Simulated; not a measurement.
# GeH₂+ (doublet): one geometry, many settings at scale of all distances = 1.314

Aim: run GeH₂+ (doublet) at one geometry under a spread of methods and options, and see what each costs and gives.

Program: an electronic-structure code, Gaussian basis. Level of theory: the settings change from run to run. These are calculated values, not measurements.

20 further runs of the same task are left out: 17 that didn't finish, 3 set aside as unsound or not needed.

### Step 1. The geometry

The geometry derives from a PBE0/def2-TZVP stationary point (not a proven minimum). All distances are scaled together. No spin-orbit coupling is included. The filled d shell of Ge may be among the frozen orbitals whatever the setting's name suggests; the logs give the count.

3 atoms, charge 1, spin multiplicity 2.

Atoms are counted from 1 here; the program's logs count them from 0.

No contacts short enough for the rule that draws bonds.

Geometry (Å):

```xyz
3

Ge    0.0000   -0.0271    0.0000
H     0.0000    0.9782   -1.7737
H     0.0000    0.9782    1.7737
```

### Step 2. CCSDT on ROHF/cc-pVDZ

File in.yaml:

```yaml
crystal:
  periodic: [false, false, false]
  atoms:
    - {symbol: Ge, position_ang: [0.000000, -0.027147, 0.000000]}
    - {symbol: H, position_ang: [0.000000, 0.978220, -1.773719]}
    - {symbol: H, position_ang: [0.000000, 0.978220, 1.773719]}
basis:
  gaussian: {orbitals: cc-pVDZ}
total_charge: 1
magnetization: {spin_polarized: false, initial_magnetization: 1}
correlation: {method: ccsdt, electrons: valence}
scf: {omitted_lower_state_checks: [cluster_reference]}
```

On the command line:

```sh
dft run in.yaml --threads 1 --pin off --events-out ev --progress --plain --max-ram 2393MiB
```

Standard output, cut to the lines that bear on the results:

```text
Functional definition: HF
  name "HF"
  cite "Fock, Z. Phys. 61, 126 (1930) doi:10.1007/BF01340294"
  parent pbe
[...]
703 factors; integrals over basis functions are off by at most 1.1e-7 eV
[...]
mean field -56492.54315592 eV, -2076.0626689591 hartree, gradient 3.5e-6 eV, S^2 0.750000; 0 other end points of the search recorded, 0 dependent functions left out
9 core orbitals not correlated: weight in the atoms' cores, before any rotation towards them, 1.000 or more for the frozen orbitals, at most 0.000 for the correlated occupied ones
reference -56492.54315592 eV, -2076.0626689591 hartree; 8, 7 occupied and 20, 21 virtual orbitals, 703 factors
second order -2.33927014 eV of doubles, -0.09556812 eV of singles
cycle   1  -2.90739446 eV  change   -4.7e-1 eV  update   8.4e-2
[...]
cycle  16  -3.41361677 eV  change    6.2e-7 eV  update   1.2e-6
Total energy: -56495.95677270 eV, -2076.1881170617 hartree
Checks for a lower state left out: cluster_reference
```

It took 15 s on 1 thread of Intel Xeon at 2.50GHz, shared host.

From the report: correlation -3.4136 eV; T1 0.026; largest double amplitude 0.15.

### Step 3. CCSD/aug-cc-pVDZ

File in.yaml:

```yaml
crystal:
  periodic: [false, false, false]
  atoms:
    - {symbol: Ge, position_ang: [0.000000, -0.027147, 0.000000]}
    - {symbol: H, position_ang: [0.000000, 0.978220, -1.773719]}
    - {symbol: H, position_ang: [0.000000, 0.978220, 1.773719]}
basis:
  gaussian: {orbitals: aug-cc-pVDZ, fitting: {mean_field: def2-universal-jkfit}}
total_charge: 1
magnetization: {spin_polarized: false, initial_magnetization: 1}
hamiltonian: {xc: {name: B3LYP}}
correlation: {method: ccsd, electrons: outside_noble_gas}
accuracy: high
output: {forces: true}
```

Same command.

Standard output, cut to the lines that bear on the results:

```text
Functional definition: B3LYP
  name "B3LYP"
  cite "Stephens, Devlin, Chabalowski & Frisch, J. Phys. Chem. 98, 11623 (1994) doi:10.1021/j100096a001"
  cite "Becke, Phys. Rev. A 38, 3098 (1988) doi:10.1103/PhysRevA.38.3098"
  cite "Lee, Yang & Parr, Phys. Rev. B 37, 785 (1988) doi:10.1103/PhysRevB.37.785"
  cite "Vosko, Wilk & Nusair, Can. J. Phys. 58, 1200 (1980) doi:10.1139/p80-159"
[...]
302 factors; integrals over basis functions are off by at most 5.7e-1 eV
[...]
mean field -56539.08158255 eV, -2077.7729245929 hartree, gradient 1.4e-8 eV, S^2 0.750000; 0 other end points of the search recorded, 0 dependent functions left out
[...]
14 core orbitals not correlated: weight in the atoms' cores, before any rotation towards them, 1.000 or more for the frozen orbitals, at most 0.000 for the correlated occupied ones
reference -56492.19194493 eV, -2076.0497621931 hartree; 3, 2 occupied and 37, 38 virtual orbitals, 302 factors
second order -2.18252400 eV of doubles, -0.30469935 eV of singles
cycle   1  -2.93589477 eV  change   -4.4e-1 eV  update   7.1e-2
[...]
cycle  25  -3.18883261 eV  change  -2.5e-10 eV  update  4.6e-10
[...]
Total energy: -56495.38077754 eV, -2076.1669496301 hartree
Atom 0 at     0.000000    -0.027147     0.000000 Å, force     0.000000     2.156441    -0.000000 eV/Å
Atom 1 at     0.000000     0.978220    -1.773719 Å, force    -0.000000    -1.078221     1.979578 eV/Å
Atom 2 at     0.000000     0.978220     1.773719 Å, force     0.000000    -1.078221    -1.979578 eV/Å
Dipole moment:     0.000000     0.045849     0.000000 e Å
```

It took 23 s on 1 thread of Intel Xeon at 2.50GHz, shared host.

From the report: correlation -3.1888 eV; T1 0.040; largest double amplitude 0.12. The orbitals are Kohn-Sham ones, so correlation energy and T1 don't compare with those on Hartree-Fock orbitals.

### Step 4. NEVPT2(3,4)/STO-3G

File in.yaml:

```yaml
crystal:
  periodic: [false, false, false]
  atoms:
    - {symbol: Ge, position_ang: [0.000000, -0.027147, 0.000000]}
    - {symbol: H, position_ang: [0.000000, 0.978220, -1.773719]}
    - {symbol: H, position_ang: [0.000000, 0.978220, 1.773719]}
basis:
  gaussian: {orbitals: STO-3G}
total_charge: 1
magnetization: {spin_polarized: false, initial_magnetization: 1}
hamiltonian: {pseudopotentials: {relativity: scalar}}
correlation: {method: sc_nevpt2, electrons: outside_noble_gas, active_space: {window: {electrons: 3, orbitals: 4}, states: [{multiplicity: 2, weights: [0.5, 0.5, 1, 1]}], root: 0}}
scf: {lower_state_search: light}
output: {forces: true}
```

The command is unchanged.

Standard output, cut to the lines that bear on the results:

```text
Functional definition: HF
  name "HF"
  cite "Fock, Z. Phys. 61, 126 (1930) doi:10.1007/BF01340294"
  parent pbe
[...]
225 factors; integrals over basis functions are off by at most 5.4e-8 eV
[...]
mean field -56308.07637589 eV, -2069.2836398290 hartree, gradient 2.6e-6 eV, S^2 0.750000; 0 other end points of the search recorded, 0 dependent functions left out
reference -56308.07637589 eV, -2069.2836398290 hartree; 17, 16 occupied and 3, 4 virtual orbitals, 225 factors
state -56307.99041753 eV, -2069.2804809176 hartree
state -56307.24439054 eV, -2069.2530649312 hartree
state -56307.04604095 eV, -2069.2457757185 hartree
state -56305.96422961 eV, -2069.2060198848 hartree
state -56307.99041753 eV, -2069.2804809176 hartree; corrected -56309.10174035 eV, -2069.3213212779 hartree
state -56307.24439054 eV, -2069.2530649312 hartree; corrected -56307.83859171 eV, -2069.2749014216 hartree
state -56307.04604095 eV, -2069.2457757185 hartree; corrected -56307.64408383 eV, -2069.2677533888 hartree
state -56305.96422961 eV, -2069.2060198848 hartree; corrected -56306.54033047 eV, -2069.2271912010 hartree
[...]
Total energy: -56309.10174035 eV, -2069.3213212779 hartree
Relativity: scalar
Atom 0 at     0.000000    -0.027147     0.000000 Å, force    -0.000000     4.291036    -0.000000 eV/Å
Atom 1 at     0.000000     0.978220    -1.773719 Å, force     0.000000    -2.145518     3.939336 eV/Å
Atom 2 at     0.000000     0.978220     1.773719 Å, force    -0.000000    -2.145518    -3.939336 eV/Å
Dipole moment:     0.000000     0.136486     0.000000 e Å
```

It took 1.9 s on 1 thread of Intel Xeon at 2.50GHz, shared host.

From the report: 6 determinants; active occupations (of the averaged states) 1.21, 1.09, 0.50, 0.20.

### Step 5. CCSDT/def2-SVP

File in.yaml:

```yaml
crystal:
  periodic: [false, false, false]
  atoms:
    - {symbol: Ge, position_ang: [0.000000, -0.027147, 0.000000]}
    - {symbol: H, position_ang: [0.000000, 0.978220, -1.773719]}
    - {symbol: H, position_ang: [0.000000, 0.978220, 1.773719]}
basis:
  gaussian: {orbitals: def2-SVP, fitting: {mean_field: def2-universal-jkfit}}
total_charge: 1
magnetization: {spin_polarized: true, initial_magnetization: 1}
hamiltonian: {xc: {name: r2SCAN}}
correlation: {method: ccsdt, electrons: outside_noble_gas}
scf: {lower_state_search: light}
output: {forces: true}
```

The command is unchanged.

Standard output, cut to the lines that bear on the results:

```text
Functional definition: r2SCAN
  name "r2SCAN"
  cite "Furness, Kaplan, Ning, Perdew & Sun, J. Phys. Chem. Lett. 11, 8208 (2020) doi:10.1021/acs.jpclett.0c02405"
  cite "Furness, Kaplan, Ning, Perdew & Sun, J. Phys. Chem. Lett. 11, 9248 (2020) doi:10.1021/acs.jpclett.0c03077"
  parent r2scan
[...]
302 factors; integrals over basis functions are off by at most 5.5e-1 eV
[...]
mean field -56531.03159237 eV, -2077.4770929101 hartree, gradient 2.5e-6 eV, S^2 0.782631; 2 other end points of the search recorded, 0 dependent functions left out
14 core orbitals not correlated: weight in the atoms' cores, before any rotation towards them, 1.000 or more for the frozen orbitals, at most 0.000 for the correlated occupied ones
reference -56486.03124975 eV, -2075.8233608213 hartree; 3, 2 occupied and 25, 26 virtual orbitals, 302 factors
second order -1.93726287 eV of doubles, -0.19884023 eV of singles
cycle   1  -2.52600584 eV  change   -3.9e-1 eV  update   7.2e-2
[...]
cycle  19  -2.93278819 eV  change    1.8e-7 eV  update   9.1e-8
[...]
Total energy: -56488.96403794 eV, -2075.9311387994 hartree
Atom 0 at     0.000000    -0.027147     0.000000 Å, force     0.000000     2.099815     0.000000 eV/Å
Atom 1 at     0.000000     0.978220    -1.773719 Å, force    -0.000000    -1.049908     1.929730 eV/Å
Atom 2 at     0.000000     0.978220     1.773719 Å, force    -0.000000    -1.049908    -1.929730 eV/Å
Dipole moment:    -0.000000     0.060642    -0.000000 e Å
```

Wall time 24 s (1 thread of Intel Xeon at 2.50GHz, shared host).

From the report: ⟨S²⟩ of the determinant 0.783 (pure doublet: 0.75); correlation -2.9328 eV; T1 0.022; largest double amplitude 0.14. The orbitals are Kohn-Sham ones, so correlation energy and T1 don't compare with those on Hartree-Fock orbitals.

### Step 6. BCCD(T) on ROHF/aug-cc-pVDZ

File in.yaml:

```yaml
crystal:
  periodic: [false, false, false]
  atoms:
    - {symbol: Ge, position_ang: [0.000000, -0.027147, 0.000000]}
    - {symbol: H, position_ang: [0.000000, 0.978220, -1.773719]}
    - {symbol: H, position_ang: [0.000000, 0.978220, 1.773719]}
basis:
  gaussian: {orbitals: aug-cc-pVDZ}
total_charge: 1
magnetization: {spin_polarized: false, initial_magnetization: 1}
hamiltonian: {pseudopotentials: {relativity: scalar}}
correlation: {method: bccd_t, electrons: valence, diis_vectors: 4}
```

The command is unchanged.

Standard output, cut to the lines that bear on the results:

```text
Functional definition: HF
  name "HF"
  cite "Fock, Z. Phys. 61, 126 (1930) doi:10.1007/BF01340294"
  parent pbe
[...]
578 factors; integrals over basis functions are off by at most 7.6e-4 eV
[...]
mean field -56958.33175520 eV, -2093.1800842595 hartree, gradient 2.4e-6 eV, S^2 0.750000; 4 other end points of the search recorded, 0 dependent functions left out
[...]
determinant -56958.33175520 eV, -2093.1800842595 hartree, with singles and doubles -56961.74733837 eV, -2093.3056046260 hartree
determinant -56956.04057032 eV, -2093.0958847685 hartree, with singles and doubles -56960.01620930 eV, -2093.2419868059 hartree
determinant -56955.93065251 eV, -2093.0918453634 hartree, with singles and doubles -56959.98710005 eV, -2093.2409170610 hartree
9 core orbitals not correlated: weight in the atoms' cores, before any rotation towards them, 1.000 or more for the frozen orbitals, at most 0.000 for the correlated occupied ones
reference -56958.33175520 eV, -2093.1800842595 hartree; 8, 7 occupied and 37, 38 virtual orbitals, 578 factors
second order -2.47451474 eV of doubles, -0.10225717 eV of singles
cycle   1  -3.40120610 eV  change   -7.8e-2 eV  update   2.1e-2
[...]
cycle  11  -3.41140660 eV  change   -3.8e-6 eV  update   7.7e-6
perturbative correction -0.12292021 eV, -0.0045172344 hartree
Total energy: -56961.86608201 eV, -2093.3099683743 hartree
Relativity: scalar
```

It took 17 s on 1 thread of Intel Xeon at 2.50GHz, shared host.

From the report: correlation -3.5343 eV; largest double amplitude 0.11.

### Step 7. HF/aug-cc-pVDZ

in.yaml: that of step 6 with these lines changed.

```diff
@@ -10,3 +10,3 @@
 magnetization: {spin_polarized: false, initial_magnetization: 1}
-hamiltonian: {pseudopotentials: {relativity: scalar}}
-correlation: {method: bccd_t, electrons: valence, diis_vectors: 4}
+hamiltonian: {xc: hf}
+output: {forces: true, orbitals: {seedname: orbitals}}
```

The command is unchanged.

Standard output, cut to the lines that bear on the results:

```text
Functional definition: HF
  name "HF"
  cite "Fock, Z. Phys. 61, 126 (1930) doi:10.1007/BF01340294"
  parent pbe
[...]
576 factors; integrals over basis functions are off by at most 7.6e-4 eV
[...]
mean field -56492.62769971 eV, -2076.0657758860 hartree, gradient 1.1e-5 eV, S^2 0.750000; 0 other end points of the search recorded, 0 dependent functions left out
[...]
reference -56492.62769971 eV, -2076.0657758860 hartree; 17, 16 occupied and 37, 38 virtual orbitals, 576 factors
Total energy: -56492.62769971 eV, -2076.0657758860 hartree
Atom 0 at     0.000000    -0.027147     0.000000 Å, force     0.000000     3.022783    -0.000000 eV/Å
Atom 1 at     0.000000     0.978220    -1.773719 Å, force    -0.000000    -1.511391     2.737121 eV/Å
Atom 2 at     0.000000     0.978220     1.773719 Å, force    -0.000000    -1.511391    -2.737121 eV/Å
Dipole moment:     0.000000     0.063425     0.000000 e Å
```

Wall time 3.3 s (1 thread of Intel Xeon at 2.50GHz, shared host).

### Step 8. BCCD on UHF/def2-mTZVP

File in.yaml:

```yaml
crystal:
  periodic: [false, false, false]
  atoms:
    - {symbol: Ge, position_ang: [0.000000, -0.027147, 0.000000]}
    - {symbol: H, position_ang: [0.000000, 0.978220, -1.773719]}
    - {symbol: H, position_ang: [0.000000, 0.978220, 1.773719]}
basis:
  gaussian: {orbitals: def2-mTZVP, fitting: {mean_field: def2-universal-jkfit}}
total_charge: 1
magnetization: {spin_polarized: true, initial_magnetization: 1}
correlation: {method: bccd, electrons: outside_noble_gas}
scf: {lower_state_search: full}
output: {forces: true}
```

Launched as before.

Standard output, cut to the lines that bear on the results:

```text
Functional definition: HF
  name "HF"
  cite "Fock, Z. Phys. 61, 126 (1930) doi:10.1007/BF01340294"
  parent pbe
[...]
302 factors; integrals over basis functions are off by at most 1.1e0 eV
[...]
mean field -56493.62342174 eV, -2076.1023679957 hartree, gradient 2.1e-6 eV, S^2 0.941330; 12 other end points of the search recorded, 0 dependent functions left out
determinant -56493.62342174 eV, -2076.1023679957 hartree, with singles and doubles -56495.96640952 eV, -2076.1884712086 hartree
determinant -56492.12719626 eV, -2076.0473827236 hartree, with singles and doubles -56494.20654176 eV, -2076.1237972611 hartree
determinant -56491.92911186 eV, -2076.0401032560 hartree, with singles and doubles -56493.40560069 eV, -2076.0943632199 hartree
determinant -56491.20199779 eV, -2076.0133823067 hartree, with singles and doubles -56494.31634060 eV, -2076.1278322941 hartree
14 core orbitals not correlated: weight in the atoms' cores, before any rotation towards them, 1.000 or more for the frozen orbitals, at most 0.000 for the correlated occupied ones
reference -56493.62342174 eV, -2076.1023679957 hartree; 3, 2 occupied and 25, 26 virtual orbitals, 302 factors
second order -1.40493675 eV of doubles, -0.00000000 eV of singles
cycle   1  -2.34950384 eV  change   -6.8e-2 eV  update   2.7e-2
[...]
cycle  14  -2.33431935 eV  change   -7.4e-7 eV  update   3.3e-7
WARN: the results are in doubt because among natural orbitals full CI differs from the method by -0.081 eV
[...]
Total energy: -56495.95774109 eV, -2076.1881526496 hartree
Atom 0 at     0.000000    -0.027147     0.000000 Å, force     0.000000     2.032360     0.000000 eV/Å
Atom 1 at     0.000000     0.978220    -1.773719 Å, force    -0.000000    -1.016180     1.867979 eV/Å
Atom 2 at     0.000000     0.978220     1.773719 Å, force     0.000000    -1.016180    -1.867980 eV/Å
Dipole moment:     0.000000     0.069593    -0.000000 e Å
In doubt: among natural orbitals full CI differs from the method by -0.081 eV
```

It took 14 s on 1 thread of Intel Xeon at 2.50GHz, shared host.

From the report: ⟨S²⟩ of the determinant 0.941 (pure doublet: 0.75); correlation -2.3343 eV; largest double amplitude 0.13. The program marks this result as in doubt; its last lines say why.

### Step 9. NEVPT4(SD)(3,5)/6-31G

File in.yaml:

```yaml
crystal:
  periodic: [false, false, false]
  atoms:
    - {symbol: Ge, position_ang: [0.000000, -0.027147, 0.000000]}
    - {symbol: H, position_ang: [0.000000, 0.978220, -1.773719]}
    - {symbol: H, position_ang: [0.000000, 0.978220, 1.773719]}
basis:
  gaussian: {orbitals: 6-31G}
total_charge: 1
magnetization: {spin_polarized: false, initial_magnetization: 1}
correlation: {method: fic_nevpt4_sd, electrons: valence, active_space: {window: {electrons: 3, orbitals: 5}, states: [{multiplicity: 2, weights: [1, 1, 0.5, 1]}, {multiplicity: 4, weights: [1]}]}}
```

The command is unchanged.

Standard output, cut to the lines that bear on the results:

```text
Functional definition: HF
  name "HF"
  cite "Fock, Z. Phys. 61, 126 (1930) doi:10.1007/BF01340294"
  parent pbe
[...]
511 factors; integrals over basis functions are off by at most 9.3e-8 eV
[...]
mean field -56484.13047607 eV, -2075.7535086767 hartree, gradient 9.1e-7 eV, S^2 0.750000; 2 other end points of the search recorded, 0 dependent functions left out
reference -56484.13047607 eV, -2075.7535086767 hartree; 17, 16 occupied and 16, 17 virtual orbitals, 511 factors
state -56485.33167074 eV, -2075.7976517666 hartree
state -56483.73164840 eV, -2075.7388520302 hartree
state -56483.40905642 eV, -2075.7269969936 hartree
state -56482.34825739 eV, -2075.6880133483 hartree
state -56485.33167074 eV, -2075.7976517666 hartree; corrected -56490.22582454 eV, -2075.9775086015 hartree
state -56483.73164840 eV, -2075.7388520302 hartree; corrected -56488.52345961 eV, -2075.9149478444 hartree
state -56483.40905642 eV, -2075.7269969936 hartree; corrected -56488.49242376 eV, -2075.9138072978 hartree
state -56482.34825739 eV, -2075.6880133483 hartree; corrected -56487.24473237 eV, -2075.8679554850 hartree
state -56482.93173628 eV, -2075.7094558019 hartree
state -56482.93173628 eV, -2075.7094558019 hartree; corrected -56487.81819424 eV, -2075.8890298199 hartree
Total energy: -56488.45742725 eV, -2075.9125211999 hartree
```

Wall time 6.5 s (1 thread of Intel Xeon at 2.50GHz, shared host).

From the report: 14 determinants; active occupations (of the averaged states) 1.24, 1.07, 0.56, 0.08, 0.05.

### Step 10. BCCD on UHF/aug-cc-pVDZ

File in.yaml:

```yaml
crystal:
  periodic: [false, false, false]
  atoms:
    - {symbol: Ge, position_ang: [0.000000, -0.027147, 0.000000]}
    - {symbol: H, position_ang: [0.000000, 0.978220, -1.773719]}
    - {symbol: H, position_ang: [0.000000, 0.978220, 1.773719]}
basis:
  gaussian: {orbitals: aug-cc-pVDZ}
total_charge: 1
magnetization: {spin_polarized: true, initial_magnetization: 1}
correlation: {method: bccd, electrons: valence}
```

The command is unchanged.

Standard output, cut to the lines that bear on the results:

```text
Functional definition: HF
  name "HF"
  cite "Fock, Z. Phys. 61, 126 (1930) doi:10.1007/BF01340294"
  parent pbe
[...]
576 factors; integrals over basis functions are off by at most 7.6e-4 eV
[...]
mean field -56493.03314246 eV, -2076.0806756321 hartree, gradient 7.3e-6 eV, S^2 0.926892; 5 other end points of the search recorded, 0 dependent functions left out
determinant -56493.03314246 eV, -2076.0806756321 hartree, with singles and doubles -56496.03620868 eV, -2076.1910362803 hartree
determinant -56491.50185067 eV, -2076.0244016968 hartree, with singles and doubles -56494.20038353 eV, -2076.1235709504 hartree
determinant -56491.31225787 eV, -2076.0174342898 hartree, with singles and doubles -56493.32863201 eV, -2076.0915346729 hartree
determinant -56490.61154674 eV, -2075.9916836311 hartree, with singles and doubles -56494.29976099 eV, -2076.1272230046 hartree
9 core orbitals not correlated: weight in the atoms' cores, before any rotation towards them, 1.000 or more for the frozen orbitals, at most 0.000 for the correlated occupied ones
reference -56493.03314246 eV, -2076.0806756321 hartree; 8, 7 occupied and 37, 38 virtual orbitals, 576 factors
second order -2.06344887 eV of doubles, -0.00000000 eV of singles
cycle   1  -2.99344744 eV  change   -7.2e-2 eV  update   2.8e-2
[...]
cycle  11  -2.98506603 eV  change   -3.8e-7 eV  update   6.2e-6
Total energy: -56496.01820849 eV, -2076.1903747854 hartree
```

Wall time 15 s (1 thread of Intel Xeon at 2.50GHz, shared host).

From the report: ⟨S²⟩ of the determinant 0.927 (pure doublet: 0.75); correlation -2.9851 eV; largest double amplitude 0.11.

### Step 11. The runs in one table

Where basis and cores are those of an earlier FCI/aug-cc-pVDZ run (-56495.6887 eV), and the state is the same kind, the miss against it is given. † marks a result that the program doubts.

| level | correlated | functions | energy (eV) | from FCI (meV) | time |
| --- | --- | --- | --- | --- | --- |
| CCSDT on ROHF/cc-pVDZ | valence | 37 | -56495.9568 |  | 15 s |
| CCSD/aug-cc-pVDZ (on B3LYP orbitals) | outside noble gas | 54 | -56495.3808 | 307.9 | 23 s |
| NEVPT2(3,4)/STO-3G (lowest root of an average, relativity set) | outside noble gas | 20 | -56309.1017 |  | 1.9 s |
| CCSDT/def2-SVP (on r2SCAN orbitals) | outside noble gas | 42 | -56488.9640 |  | 24 s |
| BCCD(T) on ROHF/aug-cc-pVDZ (relativity set) | valence | 54 | -56961.8661 |  | 17 s |
| HF/aug-cc-pVDZ |  | 54 | -56492.6277 | 3061.0 | 3.3 s |
| BCCD on UHF/def2-mTZVP † | outside noble gas | 42 | -56495.9577 |  | 14 s |
| NEVPT4(SD)(3,5)/6-31G (mean of several states) | valence | 33 | -56488.4574 |  | 6.5 s |
| BCCD on UHF/aug-cc-pVDZ | valence | 54 | -56496.0182 |  | 15 s |

### Step 12. Outcome

| quantity | value |
| --- | --- |
| runs | 9 |
| quickest | NEVPT2(3,4)/STO-3G (lowest root of an average, relativity set), 1.9 s |
| slowest | CCSDT/def2-SVP (on r2SCAN orbitals), 24 s |

**Reading.** Total energies in different bases, with other cores or another treatment of relativity can't be set against each other. CCSDT/def2-SVP (on r2SCAN orbitals) took 12 times as long as NEVPT2(3,4)/STO-3G (lowest root of an average, relativity set); the jobs differ in more than the method. Hartree-Fock, CASSCF and CASCI lack dynamic correlation by design. Cores frozen from Kohn-Sham orbitals shift the total energy.
